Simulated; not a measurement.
# Ge: energies, forces and stress near the listed structure, part 2 of 2

Each case is one self-consistent run.

DFT PBE, scalar-relativistic, plane waves, PAW. The steps go on from the part before.

### 8 A distortion of lower symmetry

The change: strain xx, yy, zz, yz, xz, xy = +5.3, +3.4, +4.6, -0.2, -0.2, -0.1 %; atoms moved by 0.15 Å root mean square, at most 0.19 Å.

The input, input.yaml:

```yaml
crystal:
  lattice:
    - [4.2076190033, -0.0044772961, -0.0068758477]
    - [-2.1076869539, 3.5823733537, -0.002551355]
    - [-0.0113509301, -0.0114169239, 6.9009695223]
  atoms:
    - { symbol: Ge, position: [0.6595575834, 0.2935847582, 0.0821545798] }
    - { symbol: Ge, position: [0.3502137927, 0.6749422039, 0.5530548674] }
    - { symbol: Ge, position: [0.6666432886, 0.361943873, 0.4146057209] }
    - { symbol: Ge, position: [0.3235892811, 0.6695320534, 0.9501848318] }
basis:
  ecutwfc: 420
kpoints:
  mp_grid: { grid: [10, 10, 6] }
hamiltonian:
  xc: pbe
scf:
  occupations: { method: gaussian, width: 0.1 }
output:
  forces: true
  stress: true
  eigenvalues: true
```

Started as:

```bash
$ dft run input.yaml --threads 1 --pin off --max-ram 1331MiB --backend cpu --events-out ev --progress --plain --runs-dir out
```

Standard output, shortened:

```text
Warning: RAYON_NUM_THREADS=1 ignored (pool sized by the plan → 1); use --threads N
[...]
Pseudopotentials: kind: paw
Pseudopotential: Ge, paw, valence charge 14, recommended cutoff 420 eV (normal), Ge.paw
Functional definition: PBE
[...]
Crystal: 4 atoms, lattice volume = 103.954 Å³
Basis set: ecut = 420 eV, 2011 PW (Γ), exchange–correlation on 60×60×96 points (8 copies of the dense FFT grid, shifted against one another)
Bands: 34, of which v1, the nominal top of the filled ones, is band 28 counted from 1 (27 counted from 0)
Symmetry: 1 space group operations
Space group: P1 (ITA 1), of the structure as read, at distance tolerance 4.7e-5 Å
k-points: 304 of 600 (time reversal used)
[...]
SCF iter   1: F=—  HF=-17179.198912 eV  |F-HF|=—  |Δ(HF+E_count)|=         —  Δρ=1.45e-3  dr2=4.31e-3  ethr=1.77e-3  ⟨swp⟩=5.8  Hψ=39738  notcnv=0
[...]
SCF iter   6: F=-17179.196742 eV  HF=-17179.196742 eV  |F-HF|=9.13e-9  |Δ(HF+E_count)|=   3.80e-7  Δρ=4.78e-6  dr2=2.26e-8  ethr=1.79e-10  ⟨swp⟩=7.8  Hψ=39224  notcnv=0
[...]
SCF converged after 6 iterations
Free energy (F): -17179.196742 eV
[...]
E sigma→0 (E₀):  -17179.195042 eV
Entropy (-TS):   -0.003400 eV (-0.850 meV/atom)
Fermi energy:    6.924103 eV
[...]
--- Forces (eV/Å), atoms counted from 1 ---
  atom   1  Ge    -0.45610422     1.22890734    -2.03825544
  atom   2  Ge    -0.88634372     0.50413873     0.33597492
  atom   3  Ge     0.78736372    -0.42461341     2.38044722
  atom   4  Ge     0.55508474    -1.30843040    -0.67816730
[...]
--- Stress (GPa, compression-positive) ---
       -5.164398      -0.096357      -1.094889
       -0.096357      -2.290155       2.338388
       -1.094889       2.338388       0.541708
  P = ⅓ Tr σ = -2.3043 GPa (-23.043 kbar)
--- Band table (eV; the first three rows and the last of 304) ---
[...]
```

Wall time 33 s (1 thread of an x86-64 CPU, shared host); peak memory 1 GiB.

### 9 Changed: dispersion d3bjatm

Edit input.yaml of step 8 so:

```diff
@@ -16,2 +16,3 @@
   xc: pbe
+  dispersion: d3bjatm
 scf:
@@ -20,3 +21,3 @@
   forces: true
+  eigenvalues: true
   stress: true
-  eigenvalues: true
```

Started as:

```bash
$ dft run input.yaml --threads 1 --pin off --max-ram 1331MiB --backend cpu --events-out ev --progress --plain --runs-dir out
```

Standard output, shortened:

```text
Warning: RAYON_NUM_THREADS=1 ignored (pool sized by the plan → 1); use --threads N
[...]
Pseudopotentials: kind: paw
Pseudopotential: Ge, paw, valence charge 14, recommended cutoff 420 eV (normal), Ge.paw
Functional definition: PBE
[...]
Crystal: 4 atoms, lattice volume = 103.954 Å³
Basis set: ecut = 420 eV, 2011 PW (Γ), exchange–correlation on 60×60×96 points (8 copies of the dense FFT grid, shifted against one another)
Bands: 34, of which v1, the nominal top of the filled ones, is band 28 counted from 1 (27 counted from 0)
Symmetry: 1 space group operations
Space group: P1 (ITA 1), of the structure as read, at distance tolerance 4.7e-5 Å
k-points: 304 of 600 (time reversal used)
[...]
SCF iter   1: F=—  HF=-17180.250115 eV  |F-HF|=—  |Δ(HF+E_count)|=         —  Δρ=1.45e-3  dr2=4.31e-3  ethr=1.77e-3  ⟨swp⟩=5.8  Hψ=39738  notcnv=0
[...]
SCF iter   6: F=-17180.247945 eV  HF=-17180.247945 eV  |F-HF|=9.13e-9  |Δ(HF+E_count)|=   3.80e-7  Δρ=4.78e-6  dr2=2.26e-8  ethr=1.79e-10  ⟨swp⟩=7.8  Hψ=39224  notcnv=0
[...]
SCF converged after 6 iterations
Free energy (F): -17180.247945 eV
[...]
E sigma→0 (E₀):  -17180.246245 eV
Entropy (-TS):   -0.003400 eV (-0.850 meV/atom)
Fermi energy:    6.924103 eV
[...]
--- Forces (eV/Å), atoms counted from 1 ---
  atom   1  Ge    -0.37902215     1.10490023    -1.92305967
  atom   2  Ge    -0.78824346     0.45904540     0.18534131
  atom   3  Ge     0.70106378    -0.37835486     2.25877082
  atom   4  Ge     0.46620236    -1.18558852    -0.52105306
[...]
--- Stress (GPa, compression-positive) ---
       -5.175825      -0.135896      -0.916130
       -0.135896      -2.561046       2.082881
       -0.916130       2.082880       0.837107
  P = ⅓ Tr σ = -2.2999 GPa (-22.999 kbar)
--- Band table (eV; the first three rows and the last of 304) ---
[...]
```

Run time: 33 s. Hardware: 1 thread of an x86-64 CPU, shared host; peak memory 1 GiB.

| run | ending | energy change | pressure (GPa) | gap (eV) | force (eV/Å) | cycles | time |
| --- | --- | --- | --- | --- | --- | --- | --- |
| step 8 | converged | 0 | -2.3 | 0.00 | 2.54 | 6 | 33 s |
| variant | converged | -262.8 meV/atom (offset of the dispersion model) | -2.3 | 0.00 | 2.40 | 6 | 33 s |

Changing the dispersion term moves the energy by -262.8 meV/atom, and the largest force goes from 2.54 to 2.40 eV/Å. The dispersion term adds attraction between atoms.

### 10 Forces of step 8

Sizes of the forces (eV/Å): Ge1 2.42, Ge2 1.07, Ge3 2.54, Ge4 1.57.

### 11 A change within a subgroup

What differs from the listed cell: strain xx, yy, zz, yz, xz, xy = +0.6, +0.6, +3.6, +0.0, +0.0, +0.0 %; atoms moved by 0.15 Å root mean square, at most 0.16 Å.

The input, input.yaml:

```yaml
crystal:
  lattice:
    - [4.0221310202, 0.0, 0.0]
    - [-2.0110655101, 3.4832676408, 0.0]
    - [0.0, 0.0, 6.8378794691]
  atoms:
    - { symbol: Ge, position: [0.6666666667, 0.3333333333, 0.0387026045] }
    - { symbol: Ge, position: [0.3333333333, 0.6666666667, 0.5840596565] }
    - { symbol: Ge, position: [0.6666666667, 0.3333333333, 0.4159403435] }
    - { symbol: Ge, position: [0.3333333333, 0.6666666667, 0.9612973955] }
basis:
  ecutwfc: 420
kpoints:
  mp_grid: { grid: [12, 12, 6] }
hamiltonian:
  xc: pbe
scf:
  occupations: { method: gaussian, width: 0.1 }
output:
  forces: true
  stress: true
  eigenvalues: true
```

Started as:

```bash
$ dft run input.yaml --threads 1 --pin off --max-ram 1331MiB --backend cpu --events-out ev --progress --plain --runs-dir out
```

Standard output, shortened:

```text
Warning: RAYON_NUM_THREADS=1 ignored (pool sized by the plan → 1); use --threads N
[...]
Pseudopotentials: kind: paw
Pseudopotential: Ge, paw, valence charge 14, recommended cutoff 420 eV (normal), Ge.paw
Functional definition: PBE
[...]
Crystal: 4 atoms, lattice volume = 95.800 Å³
Basis set: ecut = 420 eV, 1883 PW (Γ), exchange–correlation on 54×54×96 points (8 copies of the dense FFT grid, shifted against one another)
Bands: 34, of which v1, the nominal top of the filled ones, is band 28 counted from 1 (27 counted from 0)
Symmetry: 12 space group operations
Space group: P-3m1 (ITA 164), of the structure as read, at distance tolerance 4.6e-5 Å
k-points: 100 of 864
[...]
SCF iter   1: F=—  HF=-17179.325684 eV  |F-HF|=—  |Δ(HF+E_count)|=         —  Δρ=1.47e-3  dr2=6.37e-3  ethr=1.77e-3  ⟨swp⟩=5.7  Hψ=12974  notcnv=0
[...]
SCF iter   6: F=-17179.322880 eV  HF=-17179.322880 eV  |F-HF|=9.35e-10  |Δ(HF+E_count)|=   8.13e-8  Δρ=5.63e-6  dr2=3.14e-8  ethr=1.79e-10  ⟨swp⟩=7.5  Hψ=14027  notcnv=0
[...]
SCF converged after 6 iterations
Free energy (F): -17179.322880 eV
[...]
E sigma→0 (E₀):  -17179.320745 eV
Entropy (-TS):   -0.004270 eV (-1.068 meV/atom)
Fermi energy:    8.067456 eV
[...]
--- Forces (eV/Å), atoms counted from 1 ---
  atom   1  Ge     0.00000000     0.00000000     1.65038247
  atom   2  Ge    -0.00000000    -0.00000000    -1.30032967
  atom   3  Ge     0.00000000     0.00000000     1.30032967
  atom   4  Ge    -0.00000000    -0.00000000    -1.65038247
[...]
--- Stress (GPa, compression-positive) ---
        2.841400       0.000000       0.000000
       -0.000000       2.841400       0.000000
        0.000000      -0.000000      -4.130169
  P = ⅓ Tr σ = 0.5175 GPa (5.175 kbar)
--- Band table (eV; the first three rows and the last of 100) ---
[...]
```

It took 6.1 s on 1 thread of an x86-64 CPU, shared host; peak memory 0.58 GiB.

### 12 Summary of results

This closing draws on all 2 parts.

```
step                             case  energy (meV/atom)  pressure (GPa)  largest force (eV/Å)  gap on the mesh (eV)
             listed cell, run earlier                  0             2.9                  0.01                  0.00
   2       a change within a subgroup             +412.4             9.5                  2.11                  0.00
   5  a change within the space group             +178.6            -0.4                  1.66                  0.00
   8   a distortion of lower symmetry            +158.4*            -2.3                  2.54                  0.00
  11       a change within a subgroup             +127.0             0.5                  1.65                  0.00
```

Energies are counted from the listed cell, with the smearing taken to zero; a star marks another k mesh, which can shift energies by itself, so starred rows don't rank against the others. A gap of 0.00 means none on the mesh at this level.

**Reading.** The listed cell carries 2.9 GPa and forces up to 0.01 eV/Å at this level, so it is not this functional's equilibrium. No comparable point lies below the listed cell. The costliest is step 2, at 412 meV/atom. Among the distorted cells of the listed formula and level the largest force, 2.54 eV/Å, acts on Ge3 in step 8. The pressure is 9.5 GPa in the smallest cell and -2.3 GPa in the largest; between them shape and moved atoms count too. The distorted cells of the listed formula and level show no gap on the mesh.

Counted by bands, a gap of 0.02 eV stays open on the mesh in one run that reads as metallic: the smearing reaches across it. Real Ge has a narrow gap, which semilocal functionals close or nearly close; near the undistorted cell a metallic reading is the functional's, not the solid's.
